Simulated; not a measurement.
**Al (Im-3m): scan of the energy under strain, by script**

What does a strain cost in Al (Im-3m)? Wanted for Al (Im-3m): a scan of the energy under strain.

Computed with the Python package of the program. Level of theory: DFT r2SCAN, plane waves, PAW.

### 1 The structure

Symmetry: Im-3m, No. 229, cubic system. The conventional cell has a = 3.182 Å, b = 3.182 Å, c = 3.182 Å, α = 90.00°, β = 90.00°, γ = 90.00°. Around Al (site symmetry m-3m) lie 8 Al at 2.76 Å.

The script holds or builds the structure itself.

### 2 The code

File al.py:

```python
# -*- coding: utf-8 -*-
"""A rhombohedral strain scan of Al."""

import dft
import numpy as np

vectors0 = np.array([
    [-1.59121869, 1.59121869, 1.59121869],
    [1.59121869, -1.59121869, 1.59121869],
    [1.59121869, 1.59121869, -1.59121869],
])
sites = [
    ("Al", (0.0, 0.0, 0.0)),
]


def build(cell):
    crystal = dft.Crystal(lattice=dft.Lattice.of(cell))
    for symbol, position in sites:
        crystal = crystal.atom(symbol, position)
    return crystal

# clamped ions: the fractional positions stay as typed
values = np.linspace(-0.05, 0.05, 7)
energies = []
for d in values:
    strain = d / 2 * (np.ones((3, 3)) - np.eye(3))
    cell = vectors0 @ (np.eye(3) + strain)
    model = (
        build(cell).calculation()
        .functional(dft.Functional.R2SCAN)
        .basis(550)
        .occupations("fermi_dirac")  # fractional filling near the Fermi level
        .kpoints(15, 15, 15)  # the mesh must be finer for metals
    )
    report = model.run().report
    energies.append(report["free_energy_ev"] / len(sites))
    print(f"d = {d:+.4f}  F = {energies[-1]:.5f} eV/atom")
energies = np.array(energies)

for value, e in zip(values, energies):
    print(f"strain {value:7.3f}   E - Emin = {1000 * (e - energies.min()):9.3f} meV/atom")
curvature = 2 * np.polyfit(values, energies, 3)[1]
volume = abs(np.linalg.det(vectors0)) / len(sites)
print(f"d2E/dd2 over the volume: {curvature / volume * 160.21766:.1f} GPa")
```

### 3 The calls as engine input

The engine receives this input (first run):

```yaml
crystal:
  lattice:
    - [-1.6707796245, 1.59121869, 1.59121869]
    - [1.59121869, -1.6707796245, 1.59121869]
    - [1.59121869, 1.59121869, -1.6707796245000002]
  atoms:
    - { symbol: Al, position: [0.0, 0.0, 0.0] }
basis:
  ecutwfc: 550.0
kpoints:
  mp_grid:
    grid: [15, 15, 15]
hamiltonian:
  xc: r2scan
scf:
  occupations:
    method: fermi_dirac
```

### 4 The run

Command:

```
> python al.py
```

Output:

```text
d = -0.0500  F = -540.28062 eV/atom
d = -0.0333  F = -540.29510 eV/atom
d = -0.0167  F = -540.30279 eV/atom
d = +0.0000  F = -540.30502 eV/atom
d = +0.0167  F = -540.30279 eV/atom
d = +0.0333  F = -540.29626 eV/atom
d = +0.0500  F = -540.28533 eV/atom
strain  -0.050   E - Emin =    24.396 meV/atom
strain  -0.033   E - Emin =     9.916 meV/atom
strain  -0.017   E - Emin =     2.226 meV/atom
strain   0.000   E - Emin =     0.000 meV/atom
strain   0.017   E - Emin =     2.231 meV/atom
strain   0.033   E - Emin =     8.755 meV/atom
strain   0.050   E - Emin =    19.689 meV/atom
d2E/dd2 over the volume: 176.4 GPa
```

It took 31 s on 1 thread of Arm Neoverse V1, shared host; peak memory 0.42 GiB.

### 5 Inputs of later runs

The engine's inputs for some of the other runs:

Run 2, against run 1:

```diff
@@ -3,3 +3,3 @@
-    - [-1.6707796245, 1.59121869, 1.59121869]
-    - [1.59121869, -1.6707796245, 1.59121869]
-    - [1.59121869, 1.59121869, -1.6707796245000002]
+    - [-1.6442593130000003, 1.5912186899999998, 1.59121869]
+    - [1.59121869, -1.644259313, 1.59121869]
+    - [1.59121869, 1.5912186900000003, -1.644259313]
```

Run 5, against run 1:

```diff
@@ -3,3 +3,3 @@
-    - [-1.6707796245, 1.59121869, 1.59121869]
-    - [1.59121869, -1.6707796245, 1.59121869]
-    - [1.59121869, 1.59121869, -1.6707796245000002]
+    - [-1.5646983785, 1.59121869, 1.59121869]
+    - [1.59121869, -1.5646983785, 1.59121869]
+    - [1.59121869, 1.59121869, -1.5646983785000002]
```

Run 6, against run 1:

```diff
@@ -3,3 +3,3 @@
-    - [-1.6707796245, 1.59121869, 1.59121869]
-    - [1.59121869, -1.6707796245, 1.59121869]
-    - [1.59121869, 1.59121869, -1.6707796245000002]
+    - [-1.5381780670000003, 1.59121869, 1.59121869]
+    - [1.59121869, -1.5381780670000003, 1.59121869]
+    - [1.59121869, 1.59121869, -1.538178067]
```

### 6 The runs side by side

From the records of these 7 runs:

```
run  strain  energy from run 4 (meV/atom)  SCF cycles  CPU time (s)
  1  -0.050                         24.40           6           5.2
  2  -0.033                          9.92           6           4.8
  3  -0.017                          2.23           6           4.9
  4   0.000                          0.00           6           1.9
  5   0.017                          2.23           6           4.5
  6   0.033                          8.75           6           4.4
  7   0.050                         19.69           6           4.4
```

Energies are free energies F = E - TS of the smeared occupations. 

### 7 Results

| quantity | value |
| --- | --- |
| curvature under the strain | 176.4 GPa |
| runs compared | 7 |
| range of energy | 24.40 meV/atom |
| lowest point, strain | 0.000 |

Against the unstrained cell the energy per atom changes by +24.40 meV at one end of the scan and +19.69 meV at the other, and its second derivative over the volume is 176.4 GPa. The curvature belongs to this strain pattern and to the cell's stress; it equals a single elastic constant only for simple patterns. In a metal a curvature from energy changes of a few meV or less hangs on mesh and smearing, in size and even in sign. This isn't the structure that Al takes at ambient conditions. The ions keep their fractional positions (clamped ions). 
